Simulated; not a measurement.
# CH₈N₃V: one molecule under many settings, part 2 of 2

Gaussian basis; the settings change from run to run. The steps go on from the part before.

### 8 wB97/def2-mTZVP

This run has coordinates scaled by 0.96.

in.yaml

```yaml
crystal:
  periodic: [false, false, false]
  atoms:
    - {symbol: C, position_ang: [-1.605073, 0.159789, -0.297770]}
    - {symbol: V, position_ang: [0.269357, -0.145500, 0.142033]}
    - {symbol: N, position_ang: [0.251972, -1.360125, 1.095574]}
    - {symbol: N, position_ang: [1.079441, -0.588120, -1.358382]}
    - {symbol: N, position_ang: [0.826440, 1.279232, 1.015648]}
    - {symbol: H, position_ang: [-1.640786, 0.985252, -0.951031]}
    - {symbol: H, position_ang: [-2.013102, -0.677064, -0.777941]}
    - {symbol: H, position_ang: [-2.156260, 0.379892, 0.565439]}
    - {symbol: H, position_ang: [0.139830, -2.122700, 1.683593]}
    - {symbol: H, position_ang: [1.306844, 0.067040, -2.038836]}
    - {symbol: H, position_ang: [1.453995, -1.452100, -1.580381]}
    - {symbol: H, position_ang: [1.029128, 2.117131, 0.567536]}
    - {symbol: H, position_ang: [1.077894, 1.323861, 1.948823]}
basis:
  gaussian: {orbitals: def2-mTZVP}
hamiltonian: {xc: {name: wB97}}
output: {forces: true}
```

Launch:

```console
$ dft run in.yaml --threads 4 --pin off --events-out ev --progress --plain --max-ram 11315MiB
```

The log of the run:

```text
Functional definition: wB97
  name "wB97"
  cite "Chai & Head-Gordon, J. Chem. Phys. 128, 084106 (2008) doi:10.1063/1.2834918"
  cite "Becke, J. Chem. Phys. 107, 8554 (1997) doi:10.1063/1.475007"
  parameter omega = 0.4/bohr
  parameter cx1 = 1.13116
  parameter cx2 = -2.74915
  parameter cx3 = 12.0900
  parameter cx4 = -5.71642
  parameter css1 = -2.55352
  parameter css2 = 11.8926
  parameter css3 = -26.9452
  parameter css4 = 17.0927
  parameter cos1 = 3.99051
  parameter cos2 = -17.0066
  parameter cos3 = 1.07292
  parameter cos4 = 8.88211
  # The coefficients of nought are those of the uniform gas.
  exchange = spin_sum(e_x_unif_sr(omega)*poly(b97_u_x, 1, cx1, cx2, cx3, cx4)) + exact_x_lr(omega)
  correlation = spin_sum(e_c_pw_same_spin*poly(b97_u_same, 1, css1, css2, css3, css4))
      + integral(e_c_pw_opposite_spin*poly(b97_u_opposite, 1, cos1, cos2, cos3, cos4))
1308 factors; their error is unknown
433 factors; integrals over basis functions are off by at most 1.0e-5 eV
mean field evaluation 1: about -31309.9869 eV, gradient 9.7e1 eV
mean field evaluation 2: about -31231.0168 eV, gradient 2.9e2 eV
mean field evaluation 4: about -31325.7914 eV, gradient 1.5e1 eV
mean field evaluation 8: about -31326.1273 eV, gradient 2.9e-1 eV
mean field evaluation 16: about -31326.0814 eV, gradient 5.2e-4 eV
mean field -31326.08141762 eV, -1151.2122585170 hartree, gradient 3.5e-5 eV, S^2 0.000000; 0 other end points of the search recorded, 0 dependent functions left out
the calculation of the forces begins
reference -31326.08140557 eV, -1151.2122580742 hartree; 29, 29 occupied and 104, 104 virtual orbitals, 1308 factors
Total energy: -31326.08140557 eV, -1151.2122580742 hartree
Atom 0 at    -1.605073     0.159789    -0.297770 Å, force     0.246044    -0.110020     0.112790 eV/Å
Atom 1 at     0.269357    -0.145500     0.142033 Å, force    -0.606995     1.555187    -1.287565 eV/Å
Atom 2 at     0.251972    -1.360125     1.095574 Å, force     0.246749    -1.433059     1.153307 eV/Å
Atom 3 at     1.079441    -0.588120    -1.358382 Å, force    -0.108740    -0.148077    -0.168513 eV/Å
Atom 4 at     0.826440     1.279232     1.015648 Å, force    -0.144427     0.115551     0.166910 eV/Å
Atom 5 at    -1.640786     0.985252    -0.951031 Å, force    -0.118466     1.309718    -1.043113 eV/Å
Atom 6 at    -2.013102    -0.677064    -0.777941 Å, force    -0.742294    -1.330424    -0.800890 eV/Å
Atom 7 at    -2.156260     0.379892     0.565439 Å, force    -0.973180     0.376328     1.368564 eV/Å
Atom 8 at     0.139830    -2.122700     1.683593 Å, force    -0.271573    -1.876396     1.447262 eV/Å
Atom 9 at     1.306844     0.067040    -2.038836 Å, force     0.516771     1.533786    -1.581819 eV/Å
Atom 10 at     1.453995    -1.452100    -1.580381 Å, force     0.896307    -2.067242    -0.550412 eV/Å
Atom 11 at     1.029128     2.117131     0.567536 Å, force     0.460595     1.949259    -1.053708 eV/Å
Atom 12 at     1.077894     1.323861     1.948823 Å, force     0.599210     0.125388     2.237186 eV/Å
Dipole moment:     0.311746     0.111752    -0.054640 e Å
```

It took 5.5 s on 4 threads of Arm Neoverse V2, shared host; peak memory 0.31 GiB.

Largest force 2.385 eV/Å, dipole 1.61 D.

### 9 PBE0-DH/cc-pVTZ

Options: multiplicity 3, atoms shaken by 0.03 Å, a grid of angular degree 23, high accuracy.

in.yaml

```yaml
crystal:
  periodic: [false, false, false]
  atoms:
    - {symbol: C, position_ang: [-1.642120, 0.159238, -0.291671]}
    - {symbol: V, position_ang: [0.284447, -0.199636, 0.159420]}
    - {symbol: N, position_ang: [0.224834, -1.400197, 1.172903]}
    - {symbol: N, position_ang: [1.126281, -0.655045, -1.441924]}
    - {symbol: N, position_ang: [0.795709, 1.317515, 1.069200]}
    - {symbol: H, position_ang: [-1.721722, 1.036645, -0.954975]}
    - {symbol: H, position_ang: [-2.135157, -0.686535, -0.834808]}
    - {symbol: H, position_ang: [-2.254242, 0.417822, 0.616047]}
    - {symbol: H, position_ang: [0.133002, -2.236552, 1.748164]}
    - {symbol: H, position_ang: [1.362743, 0.093191, -2.136748]}
    - {symbol: H, position_ang: [1.432551, -1.536545, -1.645482]}
    - {symbol: H, position_ang: [1.088484, 2.243242, 0.564598]}
    - {symbol: H, position_ang: [1.108523, 1.335146, 2.045536]}
basis:
  gaussian: {orbitals: cc-pVTZ, final_grid: {core_spheres: 8, valence_spheres: 7, degree: 23}}
magnetization: {spin_polarized: true, initial_magnetization: 2}
hamiltonian: {xc: {name: PBE0-DH}}
accuracy: high
output: {forces: true}
```

Same command.

The log of the run:

```text
Functional definition: PBE0-DH
  name "PBE0-DH"
  cite "Brémond & Adamo, J. Chem. Phys. 135, 024106 (2011) doi:10.1063/1.3604569"
  cite "Perdew, Burke & Ernzerhof, Phys. Rev. Lett. 77, 3865 (1996) doi:10.1103/PhysRevLett.77.3865"
  parameter a = 1/2
  parameter c = 1/8
  exchange = (1 - a)*pbe_x + a*exact_x
  correlation = (1 - c)*pbe_c + c*(mp2_os + mp2_ss)
5501 factors; integrals over basis functions are off by at most 2.0e-8 eV
mean field evaluation 1: about -31292.6690 eV, gradient 5.7e1 eV
mean field evaluation 2: about -31292.7455 eV, gradient 5.7e1 eV
mean field evaluation 4: about -31301.2325 eV, gradient 3.5e1 eV
mean field evaluation 8: about -31305.6980 eV, gradient 1.2e0 eV
mean field evaluation 16: about -31305.7766 eV, gradient 5.2e-1 eV
mean field evaluation 32: about -31305.3521 eV, gradient 5.6e0 eV
mean field evaluation 64: about -31305.2323 eV, gradient 7.3e0 eV
mean field evaluation 96: about -31305.9240 eV, gradient 1.5e0 eV
mean field -31305.93739363 eV, -1150.4719792892 hartree, gradient 2.6e-8 eV, S^2 2.009683; 14 other end points of the search recorded, 0 dependent functions left out
9 core orbitals not correlated: weight in the atoms' cores, before any rotation towards them, 1.000 or more for the frozen orbitals, at most 0.000 for the correlated occupied ones
reference -31305.93739774 eV, -1150.4719794403 hartree; 21, 19 occupied and 270, 272 virtual orbitals, 5501 factors
second order -45.66431804 eV of doubles, -0.00000000 eV of singles
the calculation of the forces begins
Total energy: -31311.64543749 eV, -1150.6817460323 hartree
Atom 0 at    -1.642120     0.159238    -0.291671 Å, force    -1.646716    -0.249740     0.078186 eV/Å
Atom 1 at     0.284447    -0.199636     0.159420 Å, force     0.687602     8.543643    -8.062408 eV/Å
Atom 2 at     0.224834    -1.400197     1.172903 Å, force    -0.852705    -9.403028     8.027311 eV/Å
Atom 3 at     1.126281    -0.655045    -1.441924 Å, force    -0.681803     4.160112     0.139110 eV/Å
Atom 4 at     0.795709     1.317515     1.069200 Å, force     1.347589     2.939238    -0.449173 eV/Å
Atom 5 at    -1.721722     1.036645    -0.954975 Å, force     0.282317    -0.204429     0.158822 eV/Å
Atom 6 at    -2.135157    -0.686535    -0.834808 Å, force     0.349386     0.634384     0.516364 eV/Å
Atom 7 at    -2.254242     0.417822     0.616047 Å, force     0.561518    -0.352261    -0.791050 eV/Å
Atom 8 at     0.133002    -2.236552     1.748164 Å, force     0.000622     0.321588    -0.263846 eV/Å
Atom 9 at     1.362743     0.093191    -2.136748 Å, force    -0.352524    -1.638349     0.832230 eV/Å
Atom 10 at     1.432551    -1.536545    -1.645482 Å, force     1.196817    -2.326073    -0.906433 eV/Å
Atom 11 at     1.088484     2.243242     0.564598 Å, force    -0.944821    -2.498173     1.570752 eV/Å
Atom 12 at     1.108523     1.335146     2.045536 Å, force     0.052718     0.073089    -0.849867 eV/Å
Dipole moment:     0.306846    -0.280025     0.209199 e Å
```

Run time: 3.8 min. Hardware: 4 threads of Arm Neoverse V2, shared host; peak memory 3.8 GiB.

Largest force 12.393 eV/Å, dipole 2.23 D, ⟨S²⟩ 2.010.

### 10 r2SCAN50/STO-3G

Options: density fitting with def2-universal-jkfit.

in.yaml

```yaml
crystal:
  periodic: [false, false, false]
  atoms:
    - {symbol: C, position_ang: [-1.671952, 0.166447, -0.310177]}
    - {symbol: V, position_ang: [0.280581, -0.151562, 0.147951]}
    - {symbol: N, position_ang: [0.262470, -1.416797, 1.141223]}
    - {symbol: N, position_ang: [1.124418, -0.612625, -1.414981]}
    - {symbol: N, position_ang: [0.860875, 1.332533, 1.057967]}
    - {symbol: H, position_ang: [-1.709152, 1.026304, -0.990658]}
    - {symbol: H, position_ang: [-2.096982, -0.705275, -0.810355]}
    - {symbol: H, position_ang: [-2.246104, 0.395721, 0.588999]}
    - {symbol: H, position_ang: [0.145656, -2.211146, 1.753743]}
    - {symbol: H, position_ang: [1.361296, 0.069833, -2.123787]}
    - {symbol: H, position_ang: [1.514579, -1.512604, -1.646230]}
    - {symbol: H, position_ang: [1.072008, 2.205345, 0.591183]}
    - {symbol: H, position_ang: [1.122806, 1.379022, 2.030024]}
basis:
  gaussian: {orbitals: STO-3G, fitting: {mean_field: def2-universal-jkfit}}
hamiltonian: {xc: {name: r2SCAN50}}
output: {forces: true}
```

Launched as before.

The log of the run:

```text
Functional definition: r2SCAN50
  name "r2SCAN50"
  cite "Bursch, Neugebauer, Ehlert & Grimme, J. Chem. Phys. 156, 134105 (2022) doi:10.1063/5.0086040"
  cite "Furness, Kaplan, Ning, Perdew & Sun, J. Phys. Chem. Lett. 11, 8208 (2020) doi:10.1021/acs.jpclett.0c02405"
  cite "Furness, Kaplan, Ning, Perdew & Sun, J. Phys. Chem. Lett. 11, 9248 (2020) doi:10.1021/acs.jpclett.0c03077"
  parent r2scan
  parameter a = 0.5
  parameter k0 = 0.174
  parameter k1 = 0.065
  parameter a1 = 4.9479
  exchange = (1 - a)*r2scan_x(k0 = k0, k1 = k1, a1 = a1) + a*exact_x
  correlation = r2scan_c
714 factors; integrals over basis functions are off by at most 1.2e-2 eV
mean field evaluation 1: about -30971.5539 eV, gradient 6.7e1 eV
mean field evaluation 2: about -30840.2953 eV, gradient 2.5e2 eV
mean field evaluation 4: about -30984.6915 eV, gradient 3.1e0 eV
mean field evaluation 8: about -30984.7200 eV, gradient 4.3e-2 eV
mean field -30984.72003624 eV, -1138.6674591344 hartree, gradient 6.0e-5 eV, S^2 0.000000; 0 other end points of the search recorded, 0 dependent functions left out
the calculation of the forces begins
reference -30984.72004073 eV, -1138.6674592994 hartree; 29, 29 occupied and 17, 17 virtual orbitals, 714 factors
Total energy: -30984.72004073 eV, -1138.6674592994 hartree
Atom 0 at    -1.671952     0.166447    -0.310177 Å, force     1.497696     0.086921     0.090971 eV/Å
Atom 1 at     0.280581    -0.151562     0.147951 Å, force     0.621625    -2.900321     2.348098 eV/Å
Atom 2 at     0.262470    -1.416797     1.141223 Å, force     0.265629     4.834961    -3.774702 eV/Å
Atom 3 at     1.124418    -0.612625    -1.414981 Å, force    -1.794810     1.372241     3.366624 eV/Å
Atom 4 at     0.860875     1.332533     1.057967 Å, force    -1.188288    -3.103295    -2.323074 eV/Å
Atom 5 at    -1.709152     1.026304    -0.990658 Å, force    -0.324642    -0.319944     0.217078 eV/Å
Atom 6 at    -2.096982    -0.705275    -0.810355 Å, force    -0.044778     0.364317     0.142365 eV/Å
Atom 7 at    -2.246104     0.395721     0.588999 Å, force     0.012287    -0.054505    -0.389709 eV/Å
Atom 8 at     0.145656    -2.211146     1.753743 Å, force    -0.109719    -0.955900     0.740238 eV/Å
Atom 9 at     1.361296     0.069833    -2.123787 Å, force     0.251875     0.423166    -0.719754 eV/Å
Atom 10 at     1.514579    -1.512604    -1.646230 Å, force     0.366236    -0.717278    -0.292520 eV/Å
Atom 11 at     1.072008     2.205345     0.591183 Å, force     0.197783     0.822446    -0.212148 eV/Å
Atom 12 at     1.122806     1.379022     2.030024 Å, force     0.249106     0.147192     0.806532 eV/Å
Dipole moment:     0.360279     0.172085    -0.096954 e Å
```

Run time: 1.4 s. Hardware: 4 threads of Arm Neoverse V2, shared host.

Largest force 6.140 eV/Å, dipole 1.97 D.

### 11 The runs in one table

| level | charge | multiplicity | geometry | functions | energy (eV) | time |
| --- | --- | --- | --- | --- | --- | --- |
| revPBE/def2-TZVPD | 0 | 1 | relaxed | 268 | -31326.140 | 4 s |
| PBE0-DH/STO-3G | 0 | 1 | relaxed | 46 | -30975.114 | 2.1 s |
| BHLYP/6-31G | 0 | 1 | shaken | 81 | -31315.985 | 1.2 s |
| PBE-QIDH/def2-TZVPP | 0 | 1 | relaxed | 300 | -31312.809 | 25 s |
| BHLYP/def2-mTZVPP | 0 | 1 | relaxed | 164 | -31322.163 | 2.3 s |
| B2GP-PLYP/def2-SVPD | 0 | 1 | relaxed | 178 | -31304.985 | 54 s |
| wB97/def2-mTZVP | 0 | 1 | scaled | 133 | -31326.081 | 5.5 s |
| PBE0-DH/cc-pVTZ | 0 | 3 | shaken | 300 | -31311.645 | 3.8 min |
| r2SCAN50/STO-3G | 0 | 1 | relaxed | 46 | -30984.720 | 1.4 s |

### 12 What came out

The summary covers parts 1 to 2.

```
                                         quantity                     value
                                             runs                         9
                                         quickest        BHLYP/6-31G, 1.2 s
                                          slowest  PBE0-DH/cc-pVTZ, 3.8 min
spread of total energies, same state and geometry                  351.0 eV
                  dipole, same state and geometry            1.62 to 2.07 D
```

PBE0-DH/cc-pVTZ took 183 times as long as BHLYP/6-31G. The jobs differ in tasks and options as well as level. Total energies at one charge and spin differ by 351 eV between levels, so only differences within one level mean anything. At the PBE0-D4/def2-TZVP geometry and in the same state, the sound runs without point charges leave forces up to 6.14 eV/Å (r2SCAN50/STO-3G). At that geometry and state the dipole changes by 27 % between the lowest and highest value.
